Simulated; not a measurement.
Molecular dynamics of Ce$_{2}$Pt$_{4}$Au$_{6}$NO

input.yaml

```yaml
accuracy: low
crystal:
  lattice:
    - [5.454653, 0.0, 0.0]
    - [0.0, 5.512562, 0.0]
    - [0.0, 0.0, 21.653156]
  atoms:
    - { symbol: Ce, position: [0.0, 0.0, 0.353443] }
    - { symbol: Pt, position: [0.5, 0.2507581, 0.0461826] }
    - { symbol: Pt, position: [0.0, 0.2492419, 0.2231548] }
    - { symbol: Au, position: [0.2512606, 0.5, 0.3120892] }
    - { symbol: Au, position: [0.2487394, 0.0, 0.135117] }
    - { symbol: Au, position: [0.0, 0.5, 0.0905083] }
    - { symbol: Ce, position: [0.5, 0.5, 0.1764708] }
    - { symbol: Pt, position: [0.0, 0.7507581, 0.2231548] }
    - { symbol: Pt, position: [0.5, 0.7492419, 0.0461826] }
    - { symbol: Au, position: [0.7512606, 0.0, 0.135117] }
    - { symbol: Au, position: [0.7487394, 0.5, 0.3120892] }
    - { symbol: Au, position: [0.5, 0.0, 0.2674805] }
    - { symbol: "N", position: [0.4925209, 0.4779487, 0.4892281] }
    - { symbol: O, position: [0.4925209, 0.4779487, 0.5437236] }
basis:
  ecutwfc: 420.0
kpoints:
  mp_grid: { grid: [2, 2, 1] }
hamiltonian:
  xc: pbe
scf:
  occupations: { method: fermi_dirac, width: 0.05 }
  lower_state_search: "off"
md:
  timestep: 1
  n_steps: 190
  ensemble: nve
  initial_velocities: zero
  seed: 597910
  initial_site_velocities:
    - { site: 12, velocity: [0.0, 0.0, -0.011341] }
    - { site: 13, velocity: [0.0, 0.0, -0.011341] }
  constraints: [{ sites: [1, 5, 8] }]
```

Command:

```bash
$ dft run input.yaml --threads 2 --pin off --max-ram 5120MiB --backend cpu --events-out ev --progress --plain --runs-dir out
```

It starts from an unrelaxed structure (largest force component 1.66 eV/Å).

Output, in part (step lines):

```
md step     0: t =     0.00 fs  T =   140.7 K  F+E_penalty+E_count = -143088.19778767 eV  E_kin = 0.199995 eV  conserved = -143087.99779250 eV  (32 SCF iters)
md step     1: t =     1.00 fs  T =   142.0 K  F+E_penalty+E_count = -143088.19965330 eV  E_kin = 0.201841 eV  conserved = -143087.99781269 eV  (18 SCF iters)
md step     2: t =     2.00 fs  T =   144.4 K  F+E_penalty+E_count = -143088.20321870 eV  E_kin = 0.205355 eV  conserved = -143087.99786334 eV  (18 SCF iters)
md step     3: t =     3.00 fs  T =   147.5 K  F+E_penalty+E_count = -143088.20769408 eV  E_kin = 0.209768 eV  conserved = -143087.99792617 eV  (21 SCF iters)
md step     4: t =     4.00 fs  T =   150.6 K  F+E_penalty+E_count = -143088.21210297 eV  E_kin = 0.214126 eV  conserved = -143087.99797725 eV  (21 SCF iters)
md step     5: t =     5.00 fs  T =   153.1 K  F+E_penalty+E_count = -143088.21565891 eV  E_kin = 0.217664 eV  conserved = -143087.99799449 eV  (7 SCF iters)
md step     6: t =     6.00 fs  T =   154.8 K  F+E_penalty+E_count = -143088.21810447 eV  E_kin = 0.220136 eV  conserved = -143087.99796840 eV  (11 SCF iters)
md step     7: t =     7.00 fs  T =   156.1 K  F+E_penalty+E_count = -143088.21986305 eV  E_kin = 0.221956 eV  conserved = -143087.99790733 eV  (7 SCF iters)
[... lines left out ...]
md step   190: t =   190.00 fs  T =   317.7 K  F+E_penalty+E_count = -143088.44952036 eV  E_kin = 0.451666 eV  conserved = -143087.99785418 eV  (13 SCF iters)
```

The steps, from the saved trajectory:

```csv
time (fs),T (K),potential energy less start (eV),conserved less start (meV/atom)
0,141,0.000,0.00
6,155,-0.020,-0.01
12,175,-0.049,-0.01
18,205,-0.092,0.00
24,251,-0.158,-0.02
30,295,-0.219,0.00
36,346,-0.293,-0.01
42,400,-0.369,-0.01
48,446,-0.434,0.00
54,496,-0.506,-0.01
60,537,-0.564,-0.01
66,573,-0.615,0.00
72,614,-0.673,-0.02
78,648,-0.722,0.00
84,704,-0.801,-0.01
90,778,-0.907,-0.01
96,851,-1.011,-0.01
102,928,-1.120,-0.03
108,946,-1.145,-0.02
114,888,-1.062,-0.02
120,793,-0.928,-0.02
126,672,-0.755,0.00
132,578,-0.622,-0.01
138,534,-0.559,0.00
144,575,-0.617,0.00
150,684,-0.772,-0.03
156,745,-0.860,-0.04
162,712,-0.814,-0.04
168,583,-0.629,-0.01
174,441,-0.427,0.00
180,351,-0.299,0.00
186,324,-0.261,-0.01
```

All steps were run. The conserved energy stayed within 0.046 meV per atom of its start (net change -0.0044 meV per atom), so the integration is sound. A run of 0.19 ps of so small a system gives no equilibrium averages. Limits of this set-up: coarse k mesh, slab without dipole correction, odd electron count without spin, magnetic elements without spin, a typed lattice constant that wasn't relaxed here, low accuracy level.

Mean squared displacements from the first frame to the last: Ce 0.38 Å², Pt 0.02 Å², Au 0.04 Å², N 4.23 Å², O 4.16 Å².

Last frame:

```xyz
14
Lattice="5.4547 0.0000 0.0000 0.0000 5.5126 0.0000 0.0000 0.0000 21.6532" Properties=species:S:1:pos:R:3
Ce 0.000 0.008 6.978
Pt 2.727 1.382 1.000
Pt 0.000 1.504 4.677
Au 1.320 2.750 7.061
Au 1.292 0.003 2.784
Au 0.000 2.756 1.960
Ce 2.727 2.763 3.264
Pt 0.001 4.016 4.689
Pt 2.727 4.130 1.000
Au 4.163 0.003 2.784
Au 4.129 2.749 7.066
Au 2.728 -0.011 5.826
N 2.737 2.641 8.536
O 2.689 2.529 9.736
```

Time of the run: 28 min on 2 threads of Arm Neoverse V2, on a shared host, peak memory 1.6 GiB.
